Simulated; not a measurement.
**GaAs: lattice vibrations and screening**

Aim: for GaAs, relax the cell, relax to small forces and stress, compute the phonons at Γ and, if it has a gap, its response to an electric field and read the electric field gradients at the nuclei.

Program: an electronic-structure code. Level of theory: DFT PBE, scalar-relativistic, plane waves, PAW. These are calculated values, not measurements.

**1. The starting structure**

Symmetry: P6_3mc, No. 186, hexagonal system. Conventional cell: a = 3.994 Å, b = 3.994 Å, c = 6.586 Å, α = 90.00°, β = 90.00°, γ = 120.00°. Ga (site symmetry 3m) has 4 As at 2.45 to 2.46 Å as nearest neighbours. Around As (site symmetry 3m) lie 4 Ga at 2.45 to 2.46 Å.

As a file:

```
Ga As
1.0
     3.99359    0.00000    0.00000
    -1.99680    3.45855    0.00000
     0.00000    0.00000    6.58611
Ga As
2 2
Direct
  0.33333 0.66667 0.99998
  0.66667 0.33333 0.49998
  0.33333 0.66667 0.37402
  0.66667 0.33333 0.87402
```

The structure comes from the Materials Project (structure only).

**2. Quick check of gap, pressure and forces**

File input.yaml:

```yaml
crystal:
  lattice:
    - [3.9935904432, 0.0, 0.0]
    - [-1.9967952216, 3.4585507761, 0.0]
    - [0.0, 0.0, 6.58610919]
  atoms:
    - { symbol: Ga, position: [0.33333333, 0.66666667, 0.9999841] }
    - { symbol: Ga, position: [0.66666667, 0.33333333, 0.4999841] }
    - { symbol: As, position: [0.33333333, 0.66666667, 0.3740159] }
    - { symbol: As, position: [0.66666667, 0.33333333, 0.8740159] }
basis:
  ecutwfc: 420
kpoints:
  mp_grid: { grid: [6, 6, 4] }
hamiltonian:
  xc: pbe
scf:
  occupations: { method: gaussian, width: 0.1 }
output:
  forces: true
  stress: true
  eigenvalues: true
```

Run with:

```bash
> dft run input.yaml --threads 2 --pin off --max-ram 5120MiB --backend cpu --events-out ev --progress --plain --runs-dir out
```

Standard output (excerpt; [...] marks lines left out):

```text
Warning: RAYON_NUM_THREADS=2 ignored (pool sized by the plan → 2); use --threads N
[...]
Pseudopotentials: kind: paw
Pseudopotential: Ga, paw, valence charge 13, recommended cutoff 420 eV (normal), Ga.paw
Pseudopotential: As, paw, valence charge 15, recommended cutoff 420 eV (normal), As.paw
Functional definition: PBE
[...]
Crystal: 4 atoms, lattice volume = 90.968 Å³
Basis set: ecut = 420 eV, 1763 PW (Γ), exchange–correlation on 54×54×90 points (8 copies of the dense FFT grid, shifted against one another)
Bands: 34, of which v1, the nominal top of the filled ones, is band 28 counted from 1 (27 counted from 0)
Symmetry: 12 space group operations
Space group: P63mc (ITA 186), of the structure as read, at distance tolerance 4.5e-5 Å
k-points: 21 of 144 (time reversal used)
[...]
SCF iter   1: F=—  HF=-17279.619740 eV  |F-HF|=—  |Δ(HF+E_count)|=         —  Δρ=1.50e-3  dr2=2.97e-3  ethr=1.77e-3  ⟨swp⟩=5.6  Hψ=2715  notcnv=0
[...]
SCF iter   7: F=-17279.617430 eV  HF=-17279.617430 eV  |F-HF|=1.89e-8  |Δ(HF+E_count)|=   2.83e-8  Δρ=4.29e-6  dr2=1.24e-8  ethr=1.68e-10  ⟨swp⟩=4.3  Hψ=2609  notcnv=0
[...]
SCF converged after 7 iterations
Free energy (F): -17279.617430 eV
[...]
E sigma→0 (E₀):  -17279.617428 eV
Entropy (-TS):   -0.000005 eV (-0.001 meV/atom)
Fermi energy:    8.433811 eV
[...]
--- Forces (eV/Å), atoms counted from 1 ---
  atom   1  Ga     0.00000000    -0.00000000     0.01458674
  atom   2  Ga     0.00000000     0.00000000     0.01458674
  atom   3  As     0.00000000    -0.00000000    -0.01458886
  atom   4  As    -0.00000000     0.00000000    -0.01458886
[...]
--- Stress (GPa, compression-positive) ---
        2.834179       0.000000       0.000000
        0.000000       2.834179       0.000000
        0.000000       0.000000       2.572256
  P = ⅓ Tr σ = 2.7469 GPa (27.469 kbar)
--- Band table (eV; the first three rows and the last of 21) ---
[...]
```

It took 3.7 s on 2 threads of Arm Neoverse V1, shared host; peak memory 0.34 GiB.

The probe gives pressure 2.7 GPa, largest force 0.01 eV/Å, gap on this mesh 0.47 eV. The gap decides the next run's mesh: 12×12×6 points and a smearing of 0.02 eV.

**3. Relaxing cell and atoms**

Edit input.yaml of step 2 so:

```diff
@@ -13,3 +13,3 @@
 kpoints:
-  mp_grid: { grid: [6, 6, 4] }
+  mp_grid: { grid: [12, 12, 6] }
 hamiltonian:
@@ -17,3 +17,3 @@
 scf:
-  occupations: { method: gaussian, width: 0.1 }
+  occupations: { method: gaussian, width: 0.02 }
 output:
@@ -22 +22,10 @@
   eigenvalues: true
+  write_density: true
+  write_potential: true
+  elf: true
+  volumetric_format: npy
+relax:
+  adjacent_minimum: "off"
+  f_tol: 0.005
+  max_steps: 80
+  cell: { stress_tol: 0.05 }
```

Run with:

```bash
> dft run input.yaml --threads 2 --pin off --max-ram 5120MiB --backend cpu --events-out ev --progress --plain --runs-dir out
```

Standard output (excerpt; [...] marks lines left out):

```text
Warning: RAYON_NUM_THREADS=2 ignored (pool sized by the plan → 2); use --threads N
[...]
[... 4 set-up lines as earlier in the session ...]
[...]
Crystal: 4 atoms, lattice volume = 90.968 Å³
Basis set: ecut = 420 eV, 1763 PW (Γ), exchange–correlation on 54×54×90 points (8 copies of the dense FFT grid, shifted against one another)
Bands: 34, of which v1, the nominal top of the filled ones, is band 28 counted from 1 (27 counted from 0)
[... 2 set-up lines as earlier in the session ...]
k-points: 76 of 864 (time reversal used)
[...]
  atom   4  As     0.00000000     0.00000000    -0.00197975
[...]
--- Stress (GPa, compression-positive) ---
        0.027989      -0.000000       0.000000
       -0.000000       0.027989       0.000000
        0.000000       0.000000       0.040860
  P = ⅓ Tr σ = 0.0323 GPa (0.323 kbar)
--- Band table (eV; the first three rows and the last of 76) ---
[...]
--- Relaxed structure (3 steps of the walk, 3 accepted, 1 SCFs on fresh bases) ---
  F+E_penalty+E_count = -17279.67390053 eV   max|allowed force component| = 1.980e-3 eV/Å   (the final SCF, on the basis selected at the relaxed cell)
  cell:  # Å, volume = 94.7522 Å³
    - [4.04920177946481, 0.0, 0.0]
    - [-2.024600889732405, 3.506711606065679, 0.0]
    - [0.0, 0.0, 6.672978207766167]
  atoms:
    - { symbol: Ga, position: [0.3333333333333333, 0.6666666666666666, 0.9999088533080198] }
    - { symbol: Ga, position: [0.6666666666666665, 0.3333333333333333, 0.4999088533080197] }
    - { symbol: As, position: [0.3333333333333333, 0.6666666666666666, 0.3740911466919805] }
    - { symbol: As, position: [0.6666666666666665, 0.3333333333333333, 0.8740911466919806] }
```

It took 53 s on 2 threads of Arm Neoverse V1, shared host; peak memory 0.48 GiB.

Relaxation path:

```
step  energy from step 1 (eV/cell)  largest force component (eV/Å)  pressure (GPa)  volume (Å³)
   1                        0.0000                          0.0121            2.76        90.97
   2                       -0.0302                          0.0023            0.44        94.13
   3                       -0.0310                          0.0020            0.03        94.75
   4                       -0.0317                          0.0020            0.03        94.75
```

Step 1 is the start. Step 4 repeats the geometry before it on a plane-wave basis chosen anew for that cell, so its energy need not be comparable with the rows above.

|  | before | after | change |
| --- | --- | --- | --- |
| a (Å) | 3.994 | 4.049 | +1.4 % |
| b (Å) | 3.994 | 4.049 | +1.4 % |
| c (Å) | 6.586 | 6.673 | +1.3 % |
| volume (Å³/atom) | 22.74 | 23.69 | +4.2 % |
| shortest distance (Å) | 2.450 | 2.484 | +1.4 % |
| space group (0.01 Å) | P6_3mc | P6_3mc | same |

Forces and stress were held to the start's 12 operations: a distortion of lower symmetry was not tested.

Density in a lattice plane of the grid's cell (edges 4.05 and 6.67 Å, at 0.333 of the third edge), which holds Ga and As.

Ten even steps from '0' (0.03 e/Å³) to '9' (43.42 e/Å³):
```
00000000011000
00000000254100
00000000254100
00000000011000
00000000000000
00000000000000
00000000000000
00000000000000
00000000032000
00000000297100
00000000032000
00000000000000
00000000000000
00000000000000
00000000000000
00000000000000
00000000000000
00000000000000
00000000000000
00000000000000
```
Columns run along the first of these edges and rows up along the second, over one cell in 14 and 20 even steps from the bottom left corner. Atoms in the plane (fractional): Ga at (0.67, 0.50), As at (0.67, 0.87).

ELF in the same plane.

Values, 12 rows by 8 columns:
```
0.64 0.31 0.39 0.71 0.61 0.20 0.31 0.68
0.56 0.20 0.28 0.62 0.58 0.21 0.31 0.63
0.31 0.06 0.10 0.45 0.67 0.70 0.70 0.63
0.14 0.03 0.05 0.24 0.51 0.56 0.56 0.45
0.25 0.16 0.18 0.27 0.25 0.14 0.18 0.25
0.49 0.50 0.51 0.38 0.19 0.10 0.04 0.26
0.64 0.61 0.63 0.57 0.27 0.14 0.18 0.33
0.56 0.56 0.57 0.51 0.32 0.24 0.25 0.38
0.31 0.45 0.42 0.24 0.11 0.08 0.08 0.14
0.14 0.26 0.23 0.10 0.05 0.04 0.04 0.06
0.25 0.24 0.24 0.26 0.34 0.40 0.39 0.31
0.49 0.27 0.30 0.60 0.67 0.61 0.62 0.68
```
Columns run along the first of these edges and rows up along the second, over one cell in 8 and 12 even steps from the bottom left corner. Atoms in the plane (fractional): Ga at (0.67, 0.50), As at (0.67, 0.87).

Both are smooth fields of the valence electrons: close to the nuclei they are not physical.

Outside the cores ELF peaks at 0.79 on the As–Ga line, 1.1 Å from As.

**4. Relaxing to 0.001 eV/Å**

Response functions are second derivatives at a minimum, so forces and stress are first brought close to zero on the mesh and occupations that the response runs use.

File input.yaml:

```yaml
crystal:
  lattice:
    - [4.0492017795, 0.0, 0.0]
    - [-2.0246008897, 3.5067116061, 0.0]
    - [0.0, 0.0, 6.6729782078]
  atoms:
    - { symbol: Ga, position: [0.3333333333, 0.6666666667, 0.9999088533] }
    - { symbol: Ga, position: [0.6666666667, 0.3333333333, 0.4999088533] }
    - { symbol: As, position: [0.3333333333, 0.6666666667, 0.3740911467] }
    - { symbol: As, position: [0.6666666667, 0.3333333333, 0.8740911467] }
basis:
  ecutwfc: 420
kpoints:
  mp_grid: { grid: [12, 12, 6] }
hamiltonian:
  xc: pbe
scf:
  occupations: { method: gaussian, width: 0.02 }
output:
  forces: true
  stress: true
  eigenvalues: true
relax:
  adjacent_minimum: "off"
  f_tol: 0.001
  max_steps: 60
  cell: { stress_tol: 0.01 }
```

Run with:

```bash
> dft run input.yaml --threads 2 --pin off --max-ram 5120MiB --backend cpu --events-out ev --progress --plain --runs-dir out
```

Standard output (excerpt; [...] marks lines left out):

```text
Warning: RAYON_NUM_THREADS=2 ignored (pool sized by the plan → 2); use --threads N
[...]
[... 4 set-up lines as earlier in the session ...]
[...]
Crystal: 4 atoms, lattice volume = 94.752 Å³
Basis set: ecut = 420 eV, 1811 PW (Γ), exchange–correlation on 60×60×90 points (8 copies of the dense FFT grid, shifted against one another)
Bands: 34, of which v1, the nominal top of the filled ones, is band 28 counted from 1 (27 counted from 0)
[... 1 set-up line as earlier in the session ...]
Space group: P63mc (ITA 186), of the structure as read, at distance tolerance 4.6e-5 Å
k-points: 76 of 864 (time reversal used)
[...]
        0.007980       0.000000      -0.000000
        0.000000       0.007980       0.000000
       -0.000000       0.000000      -0.004072
  P = ⅓ Tr σ = 0.0040 GPa (0.040 kbar)
--- Band table (eV; the first three rows and the last of 76) ---
[...]
--- Relaxed structure (2 steps of the walk, 2 accepted, 1 SCFs on fresh bases) ---
  F+E_penalty+E_count = -17279.67390602 eV   max|allowed force component| = 7.952e-4 eV/Å   (the final SCF, on the basis selected at the relaxed cell)
  cell:  # Å, volume = 94.7954 Å³
    - [4.049390935916045, -2.8868887919106322e-11, -7.12747338370748e-36]
    - [-2.024695467933021, 3.506875420372174, 1.5908882721809935e-35]
    - [-1.1745888981438526e-35, 2.3491777962877053e-35, 6.675399562374138]
  atoms:
    - { symbol: Ga, position: [0.3333333333333333, 0.6666666666666666, 0.9999519651736913] }
    - { symbol: Ga, position: [0.6666666666666666, 0.3333333333333333, 0.4999519651736913] }
    - { symbol: As, position: [0.3333333333333333, 0.6666666666666666, 0.37404803482630883] }
    - { symbol: As, position: [0.6666666666666666, 0.3333333333333333, 0.8740480348263089] }
```

Wall time 35 s (2 threads of Arm Neoverse V1, shared host); peak memory 0.48 GiB.

The steps of the relaxation:

| step | E - E(step 1) (eV/cell) | largest force component (eV/Å) | pressure (GPa) | volume (Å³) |
| --- | --- | --- | --- | --- |
| 1 | 0.0000 | 0.0020 | 0.03 | 94.75 |
| 2 | 0.0000 | 0.0008 | 0.00 | 94.80 |
| 3 | 0.0000 | 0.0008 | 0.00 | 94.80 |

Step 1 is the start. Step 3 repeats the geometry before it on a plane-wave basis chosen anew for that cell, so its energy need not be comparable with the rows above.

|  | before | after | change |
| --- | --- | --- | --- |
| a (Å) | 4.049 | 4.049 | 0.0 % |
| b (Å) | 4.049 | 4.049 | 0.0 % |
| c (Å) | 6.673 | 6.675 | 0.0 % |
| volume (Å³/atom) | 23.69 | 23.70 | 0.0 % |
| shortest distance (Å) | 2.484 | 2.484 | 0.0 % |
| space group (0.01 Å) | P6_3mc | P6_3mc | same |

The run keeps the 12 symmetry operations of the start, so it could not have lowered the symmetry.

(Continued in part 2 of 2.)
